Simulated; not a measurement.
# C6H6ClF9O3Si: one molecule under many settings, part 2 of 2

Gaussian basis; the settings change from run to run.

## Step 8: wB97/def2-TZVP

This run has charge +1, multiplicity 2, atoms shaken by 0.03 Å, a point charge of 1.00 e beside it.

in.yaml reads:

```yaml
crystal:
  periodic: [false, false, false]
  atoms:
    - {symbol: F, position_ang: [-1.384422, 1.584795, -2.153273]}
    - {symbol: C, position_ang: [-2.496607, 1.209243, -1.539652]}
    - {symbol: F, position_ang: [-3.377127, 1.097940, -2.555410]}
    - {symbol: F, position_ang: [-2.871157, 2.073966, -0.722647]}
    - {symbol: C, position_ang: [-2.304237, -0.192780, -0.944514]}
    - {symbol: O, position_ang: [-1.355474, -0.133271, 0.225852]}
    - {symbol: Si, position_ang: [0.198708, -0.196687, 0.111406]}
    - {symbol: Cl, position_ang: [0.812116, -1.324613, -1.510609]}
    - {symbol: O, position_ang: [0.995698, 1.277714, 0.061483]}
    - {symbol: C, position_ang: [1.573719, 1.955834, -0.968353]}
    - {symbol: C, position_ang: [3.022780, 2.162721, -0.652921]}
    - {symbol: F, position_ang: [3.266916, 2.802356, 0.440721]}
    - {symbol: F, position_ang: [3.645732, 0.923642, -0.547485]}
    - {symbol: F, position_ang: [3.617281, 2.852686, -1.641037]}
    - {symbol: O, position_ang: [0.641421, -0.835970, 1.526700]}
    - {symbol: C, position_ang: [-0.052415, -1.580958, 2.386018]}
    - {symbol: C, position_ang: [-0.084616, -3.083688, 2.017051]}
    - {symbol: F, position_ang: [-0.818137, -3.733017, 2.894638]}
    - {symbol: F, position_ang: [-0.654910, -3.252842, 0.789790]}
    - {symbol: F, position_ang: [1.122834, -3.603010, 1.870933]}
    - {symbol: H, position_ang: [-3.239758, -0.424395, -0.431295]}
    - {symbol: H, position_ang: [-1.952970, -0.895979, -1.689657]}
    - {symbol: H, position_ang: [1.489768, 1.391850, -1.916350]}
    - {symbol: H, position_ang: [1.117213, 2.973766, -0.999550]}
    - {symbol: H, position_ang: [-1.134563, -1.302445, 2.426725]}
    - {symbol: H, position_ang: [0.366976, -1.535607, 3.445915]}
basis:
  gaussian: {orbitals: def2-TZVP, point_charges: [{charge: 1.00, position_ang: [8.007, 0.649, 0.740]}]}
total_charge: 1
magnetization: {spin_polarized: true, initial_magnetization: 1}
hamiltonian: {xc: {name: wB97}}
output: {forces: true}
```

On the command line:

```
> dft run in.yaml --threads 10 --pin off --events-out ev --progress --plain --max-ram 110592MiB --backend cuda --devices 0, --max-vram 75GiB
```

What it wrote (excerpt; [...] marks lines left out):

```text
Functional definition: wB97
  name "wB97"
  cite "Chai & Head-Gordon, J. Chem. Phys. 128, 084106 (2008) doi:10.1063/1.2834918"
  cite "Becke, J. Chem. Phys. 107, 8554 (1997) doi:10.1063/1.475007"
[...]
  # The coefficients of nought are those of the uniform gas.
[...]
      + integral(e_c_pw_opposite_spin*poly(b97_u_opposite, 1, cos1, cos2, cos3, cos4))
3709 factors; their error is unknown
1031 factors; integrals over basis functions are off by at most 1.4e-5 eV
[...]
mean field -57316.47233213 eV, -2106.3415077055 hartree, gradient 1.8e-6 eV, S^2 0.756061; 6 other end points of the search recorded, 0 dependent functions left out
[...]
reference -57316.47231890 eV, -2106.3415072192 hartree; 89, 88 occupied and 579, 580 virtual orbitals, 3709 factors
Total energy: -57316.47231890 eV, -2106.3415072192 hartree
[...]
Atom 16 at    -0.084616    -3.083688     2.017051 Å, force    -0.440227    -3.216790    -2.459833 eV/Å
Atom 17 at    -0.818137    -3.733017     2.894638 Å, force     0.502222     0.558195     0.190690 eV/Å
Atom 18 at    -0.654910    -3.252842     0.789790 Å, force    -0.132370     0.907801     0.818924 eV/Å
Atom 19 at     1.122834    -3.603010     1.870933 Å, force     0.182747     0.483818     0.981652 eV/Å
Atom 20 at    -3.239758    -0.424395    -0.431295 Å, force    -0.067975    -0.510286    -0.522821 eV/Å
Atom 21 at    -1.952970    -0.895979    -1.689657 Å, force    -0.107115    -0.199830    -0.060488 eV/Å
Atom 22 at     1.489768     1.391850    -1.916350 Å, force     0.093673     0.609049     0.132492 eV/Å
Atom 23 at     1.117213     2.973766    -0.999550 Å, force     0.190752    -0.666943    -0.456579 eV/Å
Atom 24 at    -1.134563    -1.302445     2.426725 Å, force     0.387780    -0.226545    -0.410148 eV/Å
Atom 25 at     0.366976    -1.535607     3.445915 Å, force     0.098899    -0.257822    -1.293773 eV/Å
Dipole moment:    -1.149442    -1.026576     1.187998 e Å
```

It took 19 s on 1 × H100 with 10 threads, shared host.

Largest force 5.928 eV/Å, ⟨S²⟩ 0.756.

## Step 9: rPW86-PBE/cc-pVTZ

Set apart from the defaults: charge +1, multiplicity 2, a grid of angular degree 23, D3(BJ) dispersion, high accuracy, the search for lower states set to off.

in.yaml reads:

```yaml
crystal:
  periodic: [false, false, false]
  atoms:
    - {symbol: F, position_ang: [-1.343987, 1.599080, -2.109320]}
    - {symbol: C, position_ang: [-2.492450, 1.167957, -1.562916]}
    - {symbol: F, position_ang: [-3.398525, 1.077643, -2.539303]}
    - {symbol: F, position_ang: [-2.897624, 2.102222, -0.704784]}
    - {symbol: C, position_ang: [-2.312322, -0.182384, -0.900904]}
    - {symbol: O, position_ang: [-1.387438, -0.117846, 0.138584]}
    - {symbol: Si, position_ang: [0.237976, -0.197845, 0.111401]}
    - {symbol: Cl, position_ang: [0.827651, -1.285283, -1.506220]}
    - {symbol: O, position_ang: [0.946084, 1.250825, 0.068096]}
    - {symbol: C, position_ang: [1.570010, 1.943894, -0.967791]}
    - {symbol: C, position_ang: [3.038894, 2.127993, -0.648345]}
    - {symbol: F, position_ang: [3.225103, 2.810346, 0.481750]}
    - {symbol: F, position_ang: [3.666541, 0.956592, -0.521976]}
    - {symbol: F, position_ang: [3.627165, 2.806524, -1.641153]}
    - {symbol: O, position_ang: [0.684444, -0.862880, 1.515592]}
    - {symbol: C, position_ang: [-0.076912, -1.619714, 2.406535]}
    - {symbol: C, position_ang: [-0.109688, -3.082146, 2.012619]}
    - {symbol: F, position_ang: [-0.812830, -3.772790, 2.916902]}
    - {symbol: F, position_ang: [-0.697080, -3.255599, 0.820387]}
    - {symbol: F, position_ang: [1.107837, -3.614803, 1.939786]}
    - {symbol: H, position_ang: [-3.280109, -0.484638, -0.495817]}
    - {symbol: H, position_ang: [-2.013868, -0.894733, -1.676102]}
    - {symbol: H, position_ang: [1.504532, 1.420515, -1.925403]}
    - {symbol: H, position_ang: [1.120031, 2.933427, -1.072498]}
    - {symbol: H, position_ang: [-1.112171, -1.272396, 2.464494]}
    - {symbol: H, position_ang: [0.378728, -1.553970, 3.396407]}
basis:
  gaussian: {orbitals: cc-pVTZ, final_grid: {core_spheres: 8, valence_spheres: 7, degree: 23}}
total_charge: 1
magnetization: {spin_polarized: true, initial_magnetization: 1}
hamiltonian: {xc: {name: rPW86-PBE}, dispersion: d3bj}
accuracy: high
scf: {lower_state_search: off}
```

Same command.

What it wrote (excerpt; [...] marks lines left out):

```text
Functional definition: rPW86-PBE
  name "rPW86-PBE"
  cite "Murray, Lee & Langreth, J. Chem. Theory Comput. 5, 2754 (2009) doi:10.1021/ct900365q"
  cite "Perdew, Burke & Ernzerhof, Phys. Rev. Lett. 77, 3865 (1996) doi:10.1103/PhysRevLett.77.3865"
  parent pbe
[...]
12724 factors; integrals over basis functions are off by at most 1.8e-7 eV
[...]
mean field -57404.72636470 eV, -2109.5847835816 hartree, gradient 2.3e-8 eV, S^2 0.751159; 0 other end points of the search recorded, 0 dependent functions left out
reference -57404.72637994 eV, -2109.5847841419 hartree; 89, 88 occupied and 603, 604 virtual orbitals, 12724 factors
Total energy: -57405.51508165 eV, -2109.6137683949 hartree
Checks for a lower state left out: stability, starts, cluster_reference, orbital_swaps, neighbouring_geometries, increment
```

Run time: 13 s. Hardware: 1 × H100 with 10 threads, shared host; peak host memory 3.5 GiB.

⟨S²⟩ 0.751.

## Step 10: wPBEh/6-31++G**

Set apart from the defaults: atoms shaken by 0.03 Å.

in.yaml reads:

```yaml
crystal:
  periodic: [false, false, false]
  atoms:
    - {symbol: F, position_ang: [-1.338133, 1.583767, -2.080747]}
    - {symbol: C, position_ang: [-2.449718, 1.168832, -1.578809]}
    - {symbol: F, position_ang: [-3.381847, 0.991421, -2.526227]}
    - {symbol: F, position_ang: [-2.865494, 2.043189, -0.722385]}
    - {symbol: C, position_ang: [-2.332779, -0.137477, -0.814108]}
    - {symbol: O, position_ang: [-1.332213, -0.169631, 0.125486]}
    - {symbol: Si, position_ang: [0.229985, -0.185458, 0.143787]}
    - {symbol: Cl, position_ang: [0.821345, -1.249964, -1.524662]}
    - {symbol: O, position_ang: [0.955789, 1.255239, 0.041217]}
    - {symbol: C, position_ang: [1.552977, 1.920741, -0.980228]}
    - {symbol: C, position_ang: [3.068850, 2.119267, -0.640023]}
    - {symbol: F, position_ang: [3.240847, 2.790124, 0.528489]}
    - {symbol: F, position_ang: [3.683242, 0.955305, -0.524603]}
    - {symbol: F, position_ang: [3.657417, 2.777297, -1.619317]}
    - {symbol: O, position_ang: [0.682976, -0.875391, 1.461856]}
    - {symbol: C, position_ang: [-0.116322, -1.678724, 2.397001]}
    - {symbol: C, position_ang: [-0.105736, -3.086577, 2.033235]}
    - {symbol: F, position_ang: [-0.835254, -3.774959, 2.925756]}
    - {symbol: F, position_ang: [-0.728776, -3.228146, 0.766392]}
    - {symbol: F, position_ang: [1.090756, -3.595651, 1.902456]}
    - {symbol: H, position_ang: [-3.285268, -0.450019, -0.468744]}
    - {symbol: H, position_ang: [-1.993593, -0.917633, -1.687926]}
    - {symbol: H, position_ang: [1.485209, 1.419331, -1.885715]}
    - {symbol: H, position_ang: [1.150556, 2.913038, -1.058835]}
    - {symbol: H, position_ang: [-1.101747, -1.237921, 2.489438]}
    - {symbol: H, position_ang: [0.363023, -1.508887, 3.423644]}
basis:
  gaussian: {orbitals: "6-31++G**"}
hamiltonian: {xc: {name: wPBEh}}
output: {forces: true}
```

Same command.

What it wrote:

```text
Functional definition: wPBEh
  name "wPBEh"
  cite "Heyd, Scuseria & Ernzerhof, J. Chem. Phys. 118, 8207 (2003) doi:10.1063/1.1564060"
  cite "Krukau, Vydrov, Izmaylov & Scuseria, J. Chem. Phys. 125, 224106 (2006) doi:10.1063/1.2404663"
  cite "Heyd & Scuseria, J. Chem. Phys. 120, 7274 (2004) doi:10.1063/1.1668634"
  cite "Ernzerhof & Perdew, J. Chem. Phys. 109, 3313 (1998) doi:10.1063/1.476928"
  cite "Perdew, Burke & Ernzerhof, Phys. Rev. Lett. 77, 3865 (1996) doi:10.1103/PhysRevLett.77.3865"
  parent pbe
  parameter a = 0.25
  parameter omega = 0.11/bohr
  exchange = wpbe_x - a*pbe_x_sr(omega) + a*exact_x_sr(omega)
  correlation = pbe_c
3593 factors; integrals over basis functions are off by at most 1.0e-3 eV
265 factors; integrals over basis functions are off by at most 4.0e-7 eV
mean field evaluation 1: about -57260.4874 eV, gradient 9.9e1 eV
mean field evaluation 2: about -57243.8494 eV, gradient 1.4e2 eV
mean field evaluation 4: about -57277.4272 eV, gradient 5.3e0 eV
mean field evaluation 8: about -57278.2808 eV, gradient 7.7e-1 eV
mean field evaluation 16: about -57278.2821 eV, gradient 5.5e-4 eV
mean field -57278.28209409 eV, -2104.9380423437 hartree, gradient 1.1e-5 eV, S^2 0.000000; 0 other end points of the search recorded, 0 dependent functions left out
the calculation of the forces begins
reference -57278.28222518 eV, -2104.9380471613 hartree; 89, 89 occupied and 335, 335 virtual orbitals, 3593 factors
Total energy: -57278.28222518 eV, -2104.9380471613 hartree
Atom 0 at    -1.338133     1.583767    -2.080747 Å, force     1.985894     0.707912    -1.417382 eV/Å
Atom 1 at    -2.449718     1.168832    -1.578809 Å, force    -1.386534    -2.882918     1.478191 eV/Å
Atom 2 at    -3.381847     0.991421    -2.526227 Å, force    -0.069040     0.336323    -0.602121 eV/Å
Atom 3 at    -2.865494     2.043189    -0.722385 Å, force    -1.130820     2.757630     1.369178 eV/Å
Atom 4 at    -2.332779    -0.137477    -0.814108 Å, force     2.571752    -2.646046    -4.378239 eV/Å
Atom 5 at    -1.332213    -0.169631     0.125486 Å, force    -2.975037     0.724571     0.975059 eV/Å
Atom 6 at     0.229985    -0.185458     0.143787 Å, force     1.755594     0.403598    -2.920520 eV/Å
Atom 7 at     0.821345    -1.249964    -1.524662 Å, force     0.068194    -0.032654    -0.064675 eV/Å
Atom 8 at     0.955789     1.255239     0.041217 Å, force    -0.690455    -0.346655     1.338343 eV/Å
Atom 9 at     1.552977     1.920741    -0.980228 Å, force     2.153868     1.534564     1.551609 eV/Å
Atom 10 at     3.068850     2.119267    -0.640023 Å, force    -1.737184    -0.226399     0.432900 eV/Å
Atom 11 at     3.240847     2.790124     0.528489 Å, force    -0.059330    -0.099443    -0.552128 eV/Å
Atom 12 at     3.683242     0.955305    -0.524603 Å, force     0.455959    -0.894245     0.291803 eV/Å
Atom 13 at     3.657417     2.777297    -1.619317 Å, force     0.487898     0.888696    -0.647416 eV/Å
Atom 14 at     0.682976    -0.875391     1.461856 Å, force     0.035826    -2.308075     3.770182 eV/Å
Atom 15 at    -0.116322    -1.678724     2.397001 Å, force     2.119989     3.680840     1.186902 eV/Å
Atom 16 at    -0.105736    -3.086577     2.033235 Å, force    -1.778769    -0.870309    -2.200889 eV/Å
Atom 17 at    -0.835254    -3.774959     2.925756 Å, force     0.246667    -0.224678    -0.172405 eV/Å
Atom 18 at    -0.728776    -3.228146     0.766392 Å, force     0.583315    -0.074353     1.619408 eV/Å
Atom 19 at     1.090756    -3.595651     1.902456 Å, force     0.687721    -0.525330     0.239097 eV/Å
Atom 20 at    -3.285268    -0.450019    -0.468744 Å, force    -0.887889    -0.140268     0.767520 eV/Å
Atom 21 at    -1.993593    -0.917633    -1.687926 Å, force    -1.069476     1.464777     1.885284 eV/Å
Atom 22 at     1.485209     1.419331    -1.885715 Å, force    -0.036932    -1.020013    -2.052842 eV/Å
Atom 23 at     1.150556     2.913038    -1.058835 Å, force    -0.416815     0.680891    -0.200133 eV/Å
Atom 24 at    -1.101747    -1.237921     2.489438 Å, force    -0.485913    -0.335813    -0.313568 eV/Å
Atom 25 at     0.363023    -1.508887     3.423644 Å, force    -0.428484    -0.552604    -1.383158 eV/Å
Dipole moment:    -0.636073     0.027448     0.298538 e Å
```

Run time: 3.3 s. Hardware: 1 × H100 with 10 threads, shared host.

Largest force 5.726 eV/Å, dipole 3.38 D.

## Step 11: The runs in one table

| level | charge | multiplicity | geometry | functions | energy (eV) | time |
| --- | --- | --- | --- | --- | --- | --- |
| BLYP/def2-mTZVPP | 0 | 1 | relaxed | 486 | -57328.203 | 2.6 s |
| PBEsol/def2-SVP | -1 | 2 | shaken | 318 | -57081.116 | 8 s |
| r2SCANh/cc-pVDZ | 0 | 1 | shaken | 318 | -57356.976 | 8 s |
| rPW86-PBE/STO-3G | 0 | 1 | relaxed | 114 | -56643.448 | 3.1 s |
| wB97X-V/aug-cc-pVTZ | 0 | 1 | relaxed | 1066 | -57319.983 | 11 s |
| rPW86-PBE/aug-cc-pVDZ | -1 | 2 | scaled | 522 | -57384.971 | 3.7 s |
| wB97/def2-TZVP | 1 | 2 | shaken, point charge | 668 | -57316.472 | 19 s |
| rPW86-PBE/cc-pVTZ | 1 | 2 | relaxed | 692 | -57405.515 | 13 s |
| wPBEh/6-31++G** | 0 | 1 | shaken | 424 | -57278.282 | 3.3 s |

## Step 12: Results

This closing draws on all 2 parts.

| quantity | value |
| --- | --- |
| runs | 9 |
| quickest | BLYP/def2-mTZVPP, 2.6 s |
| slowest | wB97/def2-TZVP, 19 s |
| spread of total energies, same state and geometry | 684.8 eV |
| dipole, same state and geometry | 2.33 to 2.63 D |

What this shows: wB97/def2-TZVP took 7 times as long as BLYP/def2-mTZVPP. The jobs differ in tasks and options as well as level. The totals spread over 685 eV; they can't be compared across methods or bases. At the PBE0-D4/def2-TZVP geometry and in the same state, runs without warnings or point charges leave forces up to 5.26 eV/Å (rPW86-PBE/STO-3G), against 5.7 eV/Å where the atoms were moved.

Hardware for the timed runs behind this: 10 threads (processor not recorded), plus one NVIDIA H100 GPU for 6 of the runs. The program was a development build.
